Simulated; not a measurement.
**Molecular dynamics of K3Sm2P2C2O14, charge -1**

The input (input.yaml):

```yaml
accuracy: low
crystal:
  lattice:
    - [5.94596, 0.0, 0.0]
    - [0.0, 7.419255, 0.0]
    - [-0.455589, 0.0, 10.226133]
  atoms:
    - { symbol: K, position: [0.66797237, 0.17460004, 0.75969707] }
    - { symbol: K, position: [0.2980076, 0.51321171, 0.21462029] }
    - { symbol: K, position: [0.33994436, 1.00473269, 0.1650766] }
    - { symbol: Sm, position: [0.22232078, 0.73379592, 0.62311316], spin: 5.0 }
    - { symbol: Sm, position: [0.81830033, 0.31993911, 0.3932224], spin: 5.0 }
    - { symbol: P, position: [0.23903133, 0.23641391, 0.56655508] }
    - { symbol: P, position: [0.69867177, 0.82994578, 0.43615736] }
    - { symbol: C, position: [0.17675993, 0.67362252, 0.88922284] }
    - { symbol: C, position: [0.77887311, 0.23995412, 0.12174341] }
    - { symbol: O, position: [0.76029832, 0.19890211, 0.99968927] }
    - { symbol: O, position: [0.01616628, 0.77165834, 0.8290769] }
    - { symbol: O, position: [0.29716448, 0.57586338, 0.81230129] }
    - { symbol: O, position: [0.29331899, 0.07969906, 0.6623666] }
    - { symbol: O, position: [-0.01439614, 0.30450929, 0.60990473] }
    - { symbol: O, position: [0.91337025, 0.84977022, 0.52653949] }
    - { symbol: O, position: [0.44162148, 0.36464403, 0.56677023] }
    - { symbol: O, position: [0.54113976, 0.80755973, 0.55133226] }
    - { symbol: O, position: [0.1726972, 0.21887677, 0.42157733] }
    - { symbol: O, position: [0.70108902, 0.67814676, 0.3318359] }
    - { symbol: O, position: [0.64800245, 1.00082993, 0.35226764] }
    - { symbol: O, position: [0.59756305, 0.33110274, 0.18245122] }
    - { symbol: O, position: [1.00469647, 0.2704878, 0.16397528] }
    - { symbol: O, position: [0.25193467, 0.704908, 0.01128011] }
magnetization:
  spin_polarized: true
total_charge: -1
basis:
  ecutwfc: 420.0
kpoints:
  mp_grid: { grid: [2, 1, 1] }
hamiltonian:
  xc: pbe
scf:
  occupations: { method: fermi_dirac, width: 0.05 }
  lower_state_search: "off"
md:
  timestep: 1
  n_steps: 90
  ensemble: nvt_nose_hoover
  temperature: 2400.0
  initial_velocities: maxwell_boltzmann
  seed: 101127
  nose_hoover: { tau: 200.0, chain_length: 3 }
```

Run as:

```bash
$ dft run input.yaml --threads 2 --pin off --max-ram 5120MiB --backend cpu --events-out ev --progress --plain --runs-dir out
```

It goes on from the last frame of an earlier run, with new velocities.

Output, in part (step lines):

```
md step     0: t =     0.00 fs  T =  2400.0 K  F+E_penalty+E_count = -31068.25606425 eV  E_kin = 6.824928 eV  conserved = -31061.43113631 eV  (76 SCF iters)
md step     1: t =     1.00 fs  T =  2450.9 K  F+E_penalty+E_count = -31068.40237590 eV  E_kin = 6.969742 eV  conserved = -31061.43263342 eV  (34 SCF iters)
md step     2: t =     2.00 fs  T =  2478.0 K  F+E_penalty+E_count = -31068.48091030 eV  E_kin = 7.046645 eV  conserved = -31061.43425629 eV  (36 SCF iters)
md step     3: t =     3.00 fs  T =  2473.8 K  F+E_penalty+E_count = -31068.47025186 eV  E_kin = 7.034874 eV  conserved = -31061.43535059 eV  (33 SCF iters)
md step     4: t =     4.00 fs  T =  2434.7 K  F+E_penalty+E_count = -31068.35894984 eV  E_kin = 6.923742 eV  conserved = -31061.43515185 eV  (35 SCF iters)
md step     5: t =     5.00 fs  T =  2364.2 K  F+E_penalty+E_count = -31068.15620606 eV  E_kin = 6.723013 eV  conserved = -31061.43310361 eV  (29 SCF iters)
md step     6: t =     6.00 fs  T =  2275.0 K  F+E_penalty+E_count = -31067.89887785 eV  E_kin = 6.469406 eV  conserved = -31061.42935670 eV  (32 SCF iters)
md step     7: t =     7.00 fs  T =  2188.1 K  F+E_penalty+E_count = -31067.64755224 eV  E_kin = 6.222258 eV  conserved = -31061.42517014 eV  (35 SCF iters)
[... lines left out ...]
```

The steps, from the saved trajectory:

| time (fs) | T (K) | potential energy less start (eV) | conserved less start (meV/atom) |
| --- | --- | --- | --- |
| 0 | 2400 | 0.000 | 0.00 |
| 3 | 2474 | -0.214 | -0.18 |
| 6 | 2275 | 0.357 | 0.08 |
| 9 | 2100 | 0.860 | 0.36 |
| 12 | 2180 | 0.624 | -0.04 |
| 15 | 2180 | 0.625 | -0.06 |
| 18 | 2028 | 1.062 | 0.12 |
| 21 | 1936 | 1.330 | 0.31 |
| 24 | 2087 | 0.891 | -0.15 |
| 27 | 2233 | 0.476 | -0.28 |
| 30 | 2272 | 0.373 | -0.06 |
| 33 | 2310 | 0.256 | -0.51 |
| 36 | 2092 | 0.886 | -0.24 |
| 39 | 1821 | 1.668 | 0.10 |
| 42 | 1821 | 1.667 | 0.00 |
| 45 | 1978 | 1.216 | -0.35 |
| 48 | 1953 | 1.296 | -0.22 |
| 51 | 1849 | 1.604 | 0.07 |
| 54 | 1887 | 1.494 | -0.18 |
| 57 | 1898 | 1.471 | -0.12 |
| 60 | 1900 | 1.475 | 0.00 |
| 63 | 2033 | 1.103 | 0.01 |
| 66 | 2331 | 0.260 | -0.15 |
| 69 | 2592 | -0.483 | -0.63 |
| 72 | 2414 | 0.038 | -0.38 |
| 75 | 1964 | 1.332 | -0.09 |
| 78 | 1587 | 2.416 | 0.08 |
| 81 | 1435 | 2.853 | 0.00 |
| 84 | 1495 | 2.694 | 0.12 |
| 87 | 1806 | 1.808 | -0.29 |
| 90 | 1987 | 1.301 | -0.49 |

The run went to its last step. The conserved energy stayed within 0.66 meV per atom of its start (net change -0.49 meV per atom), so the integration is sound. The mean temperature of the second half is 19 % below the set value. A run of 0.09 ps of so small a system gives no equilibrium averages. No Hubbard correction was used and the magnetic state wasn't searched. Limits of this set-up: coarse k mesh, a small cell, in which the defect meets its images, a typed lattice constant that wasn't relaxed here, low accuracy level, charged cell in a uniform background, uncorrected.

Mean squared displacements from the first frame to the last, about the centre of mass: K 0.96 Å², Sm 0.13 Å², P 0.12 Å², C 0.57 Å², O 0.68 Å².

Last frame:

```xyz
23
Lattice="5.9460 0.0000 0.0000 0.0000 7.4193 0.0000 -0.4556 0.0000 10.2261" Properties=species:S:1:pos:R:3
K 4.383 1.958 7.874
K 1.116 3.923 1.582
K 2.898 6.969 1.802
Sm 1.043 5.303 6.713
Sm 4.653 2.155 3.747
P 0.927 2.146 5.800
P 3.979 6.021 4.497
C 0.471 5.883 9.448
C 4.370 1.679 0.872
O 3.807 0.835 10.150
O -0.368 5.888 8.393
O 1.581 5.150 9.249
O 0.511 1.133 6.971
O -0.497 3.009 5.651
O 5.591 5.350 4.930
O 2.342 2.845 5.792
O 3.372 5.644 5.994
O 0.896 1.398 4.359
O 3.458 5.114 3.378
O 3.955 7.536 3.968
O 3.455 2.451 1.312
O 5.507 1.773 1.572
O 0.734 6.559 0.341
```

Run time: 19 min on 2 threads of AMD EPYC 9R14 (Zen 4), with other jobs on the host, peak memory 1.2 GiB.
